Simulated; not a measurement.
**MgTi under changes of volume**

One of the cells (19.728 Å³/atom); the others are scaled copies at fixed shape and fractional positions:

```
Ti Mg
1.0
     6.13823    0.00000    0.00000
    -3.06912    5.31586    0.00000
     0.00000    0.00000    4.83678
Ti Mg
4 4
Cartesian
  -1.7001 4.5254 2.4184
  1.7001 4.5254 2.4184
  0.0000 1.5809 2.4184
  0.0000 0.0000 0.0000
  3.0691 1.7720 2.4184
  0.0000 5.2499 0.0000
  1.4774 2.6909 0.0000
  -1.4774 2.6909 0.0000
```

The cell comes from a database or a generator and needn't be the stable form of this composition.

```yaml
Program: an electronic-structure code
Functional: PBEsol
Dispersion: D3(BJ)
Potentials_or_basis: built-in PAW
Cutoff: "420 eV (not typed: the program's choice for these potentials)"
k_mesh: 5 × 5 × 6
Occupations: gaussian, width 0.01 eV
Spin: no spin polarisation
```

```csv
volume (Å³/atom),energy over the lowest point (meV/atom),pressure (GPa),largest force (eV/Å)
18.544,0.00,-2.2,0.049
18.939,7.20,-3.6,0.117
19.333,?,?,?
19.728,31.17,-6.0,0.256
20.123,47.35,-7.1,0.321
20.517,65.98,-8.0,0.382
20.912,86.81,-8.9,0.441
```

Problem. What does the run at 19.333 Å³/atom give?

Solution. Energy over the lowest point 17.69 meV/atom; pressure -4.9 GPa; largest force 0.188 eV/Å.

Worked out: A Birch-Murnaghan fit of order 3 (a polynomial in V^(-2/3)) to the other rows has its minimum at 18.00 Å³/atom, just outside them, with B0 = V·E''(V) = 78 GPa and B' = 3.6 at fixed shape and positions, which overstates the stiffness. It gives 17.67 meV/atom at 19.333 Å³/atom, against the run's 17.69, and -dE/dV = -4.9 GPa, against -4.9.

Energies are extrapolated to zero smearing.

Caveats: pairwise dispersion overbinds metals, which lowers pressure and volume; the PAW data sets come from PBE, with cores solved anew for the run's functional, which leaves a small shift of forces and pressure.

Timing: 7 timed runs behind this (PBEsol+D3(BJ) single point; inputs of 8 atoms) took 3.1 to 4.8 s of wall time each (median 3.8 s), on 4 threads of Arm Neoverse V2. Launch command: `dft run input.yaml --threads 4 --pin off --max-ram 11264MiB --backend cpu --events-out ev --progress --plain --runs-dir out`. The hosts were shared, so the times are rough. The program was a development build.
